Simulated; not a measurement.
# C: rattled cells

Aim: for C, compute energies and forces of randomly disturbed cells.

A COD entry behind a cell of this session may itself be a prediction, so a difference from it is no test against experiment.

Program: an electronic-structure code. Level of theory: DFT PBEsol, scalar-relativistic, plane waves, PAW. These are calculated values, not measurements.

1 further run of the same task is left out (set aside as unsound or not needed).

### Step 1. The system as given

It takes space group R-3m (No. 166, trigonal). The conventional cell has a = 2.507 Å, b = 2.507 Å, c = 30.950 Å, α = 90.00°, β = 90.00°, γ = 120.00°. C (site symmetry 3m) is surrounded by 4 C at 1.54 Å. C (site symmetry 3m) has 4 C at 1.54 to 1.56 Å as nearest neighbours.

As a file:

```
C
1.0
     1.25342    0.72366   10.31658
    -1.25342    0.72366   10.31658
     0.00000   -1.44733   10.31658
C
10
Direct
  0.02482 0.02482 0.02482
  0.97518 0.97518 0.97518
  0.10869 0.10869 0.10869
  0.89131 0.89131 0.89131
  0.15837 0.15837 0.15837
  0.84163 0.84163 0.84163
  0.37486 0.37486 0.37486
  0.62514 0.62514 0.62514
  0.42532 0.42532 0.42532
  0.57468 0.57468 0.57468
```

This cell was relaxed beforehand with the same method: volume 5.61 Å³/atom, gap on the mesh 4.38 eV.

### Step 2. The reference cell

The reference gives a free energy of -2466.6133 eV, pressure 0.00 GPa, largest force 0.000 eV/Å and gap on the mesh 4.38 eV. It was computed beforehand with the settings of the runs below.

### Step 3. Setting up rattled cells

All atoms are moved at random with no net shift, in some cells together with a random strain.

### Step 4. rms move = 0.045 Å

File input.yaml:

```yaml
crystal:
  lattice:
    - [1.4401072942, 0.6852069502, 10.3158243708]
    - [-1.0708497134, 0.7089327548, 10.2692967813]
    - [0.2051759399, -1.5021662773, 10.3001381818]
  atoms:
    - { symbol: C, position: [0.0251517758, 0.0366447035, 0.0176307343] }
    - { symbol: C, position: [0.9856893363, 0.9539480069, 0.987505155] }
    - { symbol: C, position: [0.1073148058, 0.1173357528, 0.0984611358] }
    - { symbol: C, position: [0.8899175799, 0.8982977449, 0.8802802432] }
    - { symbol: C, position: [0.1682839178, 0.1628822646, 0.1435561812] }
    - { symbol: C, position: [0.8569508387, 0.814522804, 0.852732558] }
    - { symbol: C, position: [0.3709351338, 0.3669882939, 0.3866937367] }
    - { symbol: C, position: [0.6179057082, 0.6276460739, 0.6320086933] }
    - { symbol: C, position: [0.4207366865, 0.4275074905, 0.4303641133] }
    - { symbol: C, position: [0.5571142174, 0.594226865, 0.5707674492] }
basis:
  ecutwfc: 420
kpoints:
  mp_grid: { grid: [12, 12, 12] }
hamiltonian:
  xc: pbesol
scf:
  occupations: { method: gaussian, width: 0.05 }
output:
  forces: true
  stress: true
  eigenvalues: true
```

On the command line:

```console
dft run input.yaml --threads 2 --pin off --max-ram 5120MiB --backend cpu --events-out ev --progress --plain --runs-dir out
```

Output, cut to the lines that bear on the results:

```text
Warning: RAYON_NUM_THREADS=2 ignored (pool sized by the plan → 2); use --threads N
[...]
Pseudopotentials: kind: paw
Pseudopotential: C, paw, valence charge 4, recommended cutoff 420 eV (normal), C.paw
Functional definition: PBEsol
[...]
Crystal: 10 atoms, lattice volume = 56.826 Å³
Basis set: ecut = 420 eV, 1123 PW (Γ), FFT grids on a1−a2, a1−a3, a2, exchange–correlation on 36×36×144 points (8 copies of the dense FFT grid, shifted against one another)
Bands: 30, of which v1, the nominal top of the filled ones, is band 20 counted from 1 (19 counted from 0)
Symmetry: 1 space group operations
Space group: P1 (ITA 1), of the structure as read, at distance tolerance 3.8e-5 Å
k-points: 868 of 1728 (time reversal used)
[...]
SCF iter   1: F=—  HF=-2465.998807 eV  |F-HF|=—  |Δ(HF+E_count)|=         —  Δρ=6.73e-3  dr2=2.38e-2  ethr=1.77e-3  ⟨swp⟩=6.1  Hψ=125799  notcnv=0  defer=389
[...]
SCF iter   6: F=-2465.991163 eV  HF=-2465.991163 eV  |F-HF|=2.31e-9  |Δ(HF+E_count)|=   1.06e-9  Δρ=4.64e-6  dr2=7.22e-9  ethr=2.50e-10  ⟨swp⟩=8.6  Hψ=104842  notcnv=0
[...]
SCF converged after 6 iterations
Free energy (F): -2465.991163 eV
[...]
E sigma→0 (E₀):  -2465.991163 eV
Fermi energy:    15.371650 eV
[...]
--- Forces (eV/Å), atoms counted from 1 ---
  atom   1  C      0.98727622    -1.75515885    -2.08629998
  atom   2  C     -2.03242954     0.38531875     0.31486943
  atom   3  C      0.25295701    -0.89098331     2.08752073
  atom   4  C     -0.64727371    -0.62212037     2.46464848
  atom   5  C      1.61847653    -1.80632623    -0.71937776
  atom   6  C     -2.19877420     1.98932246    -0.72204965
  atom   7  C     -0.79092562     1.57414593     1.41925155
  atom   8  C      1.56669803     0.03382088    -0.98396696
[...]
--- Stress (GPa, compression-positive) ---
       -0.341983       9.622316     -18.209661
        9.622316     -11.688545       3.635464
      -18.209661       3.635464       3.415278
  P = ⅓ Tr σ = -2.8717 GPa (-28.717 kbar)
--- Band table (eV; the first three rows and the last of 868) ---
[...]
```

Wall time 94 s (2 threads of Intel Xeon at 2.70GHz, shared host); peak memory 1.3 GiB.

### Step 5. Point rms move = 0.315 Å

File input.yaml:

```yaml
crystal:
  lattice:
    - [1.2469710145, 0.7130061623, 10.4718964412]
    - [-1.2614071546, 0.7122282014, 10.4737049454]
    - [-0.007891804, -1.4721400647, 10.4760909292]
  atoms:
    - { symbol: C, position: [0.1760837149, -0.0518016903, -0.0590698175] }
    - { symbol: C, position: [1.0299539989, 0.9244132354, 0.9588874902] }
    - { symbol: C, position: [0.1941785788, 0.1861634973, -0.0288834176] }
    - { symbol: C, position: [0.7542947166, 0.9831833321, 0.9571319647] }
    - { symbol: C, position: [0.2147370993, 0.0831947935, 0.1798200047] }
    - { symbol: C, position: [0.7790954811, 0.8882345576, 0.8245269975] }
    - { symbol: C, position: [0.3137589494, 0.4714395944, 0.3476953369] }
    - { symbol: C, position: [0.4345001691, 0.7360419423, 0.7011932296] }
    - { symbol: C, position: [0.5052222234, 0.2712330064, 0.5005882233] }
    - { symbol: C, position: [0.5981750686, 0.5078977314, 0.6181099883] }
basis:
  ecutwfc: 420
kpoints:
  mp_grid: { grid: [12, 12, 12] }
hamiltonian:
  xc: pbesol
scf:
  occupations: { method: gaussian, width: 0.05 }
output:
  forces: true
  stress: true
  eigenvalues: true
```

On the command line:

```console
dft run input.yaml --threads 2 --pin off --max-ram 5120MiB --backend cpu --events-out ev --progress --plain --runs-dir out
```

Output, cut to the lines that bear on the results:

```text
Warning: RAYON_NUM_THREADS=2 ignored (pool sized by the plan → 2); use --threads N
[...]
[... 3 set-up lines as earlier in the session ...]
[...]
Crystal: 10 atoms, lattice volume = 57.399 Å³
Basis set: ecut = 420 eV, 1131 PW (Γ), FFT grids on a1−a2, a2−a3, a1, exchange–correlation on 36×36×144 points (8 copies of the dense FFT grid, shifted against one another)
Bands: 30, of which v1, the nominal top of the filled ones, is band 20 counted from 1 (19 counted from 0)
[... 1 set-up line as earlier in the session ...]
Space group: P1 (ITA 1), of the structure as read, at distance tolerance 3.9e-5 Å
k-points: 868 of 1728 (time reversal used)
[...]
SCF iter   1: F=—  HF=-2443.070326 eV  |F-HF|=—  |Δ(HF+E_count)|=         —  Δρ=1.95e-2  dr2=2.59e-1  ethr=1.77e-3  ⟨swp⟩=6.1  Hψ=127354  notcnv=0  defer=487
[...]
SCF converged after 7 iterations
Free energy (F): -2443.029007 eV
[...]
E sigma→0 (E₀):  -2443.027865 eV
Entropy (-TS):   -0.002285 eV (-0.228 meV/atom)
Fermi energy:    14.107490 eV
[...]
--- Forces (eV/Å), atoms counted from 1 ---
  atom   1  C     -5.31328374     2.60240885    -0.14933419
  atom   2  C    -32.10622371   -24.25505949    24.30733688
  atom   3  C     -3.35539835    -5.90759497    -6.58648383
  atom   4  C     14.00339400    -8.83478078    -7.31667784
  atom   5  C    -10.74814678    -3.78832604    -1.90777293
  atom   6  C     11.36543856     3.88157851     9.26292700
  atom   7  C      5.97681720    -5.18695566     0.85796548
  atom   8  C     35.29577543    25.15350990   -20.49127157
[...]
--- Stress (GPa, compression-positive) ---
      162.970370      41.279094     -44.474735
       41.279089      80.516455     -27.898088
      -44.474734     -27.898095      48.051517
  P = ⅓ Tr σ = 97.1794 GPa (971.794 kbar)
--- Band table (eV; the first three rows and the last of 868) ---
[...]
```

Wall time 1.8 min (2 threads of Intel Xeon at 2.70GHz, shared host); peak memory 1.3 GiB.

### Step 6. Variant: xc_grid 4

input.yaml, as its differences from that of step 5:

```diff
@@ -18,2 +18,3 @@
   ecutwfc: 420
+  xc_grid: 4
 kpoints:
@@ -26,3 +27,3 @@
   forces: true
+  eigenvalues: true
   stress: true
-  eigenvalues: true
```

On the command line:

```console
dft run input.yaml --threads 2 --pin off --max-ram 5120MiB --backend cpu --events-out ev --progress --plain --runs-dir out
```

Output, cut to the lines that bear on the results:

```text
Warning: RAYON_NUM_THREADS=2 ignored (pool sized by the plan → 2); use --threads N
[...]
[... 3 set-up lines as earlier in the session ...]
[...]
Crystal: 10 atoms, lattice volume = 57.399 Å³
Basis set: ecut = 420 eV, 1131 PW (Γ), FFT grids on a1−a2, a2−a3, a1, exchange–correlation on 72×72×288 points (64 copies of the dense FFT grid, shifted against one another)
Bands: 30, of which v1, the nominal top of the filled ones, is band 20 counted from 1 (19 counted from 0)
[... 2 set-up lines as earlier in the session ...]
k-points: 868 of 1728 (time reversal used)
[...]
SCF iter   1: F=—  HF=-2443.070324 eV  |F-HF|=—  |Δ(HF+E_count)|=         —  Δρ=1.95e-2  dr2=2.59e-1  ethr=1.77e-3  ⟨swp⟩=6.1  Hψ=127653  notcnv=0  defer=473
[...]
SCF converged after 7 iterations
Free energy (F): -2443.029014 eV
[...]
E sigma→0 (E₀):  -2443.027872 eV
Entropy (-TS):   -0.002285 eV (-0.228 meV/atom)
Fermi energy:    14.107492 eV
[...]
--- Forces (eV/Å), atoms counted from 1 ---
  atom   1  C     -5.31328282     2.60240911    -0.14933294
  atom   2  C    -32.10622472   -24.25506137    24.30733389
  atom   3  C     -3.35539834    -5.90759203    -6.58648165
  atom   4  C     14.00339331    -8.83478022    -7.31668043
  atom   5  C    -10.74814151    -3.78832515    -1.90777359
  atom   6  C     11.36543505     3.88157707     9.26292581
  atom   7  C      5.97681546    -5.18695464     0.85796663
  atom   8  C     35.29577479    25.15351152   -20.49127097
[...]
--- Stress (GPa, compression-positive) ---
      162.970413      41.279083     -44.474725
       41.279078      80.516509     -27.898086
      -44.474724     -27.898093      48.051589
  P = ⅓ Tr σ = 97.1795 GPa (971.795 kbar)
--- Band table (eV; the first three rows and the last of 868) ---
[...]
```

Run time: 79 s. Hardware: 2 threads of Intel Xeon at 2.70GHz, shared host; peak memory 1.4 GiB.

| run | ending | energy change | pressure (GPa) | gap (eV) | force (eV/Å) | cycles | time |
| --- | --- | --- | --- | --- | --- | --- | --- |
| step 5 | converged | 0 | 97.2 | 0.00 | 47.94 | 7 | 1.8 min |
| variant | converged | 0.0 meV/atom | 97.2 | 0.00 | 47.94 | 7 | 79 s |

Changing the numerical grids leaves the energy as it was (0.0 meV/atom).

[end of part 1 of 2]
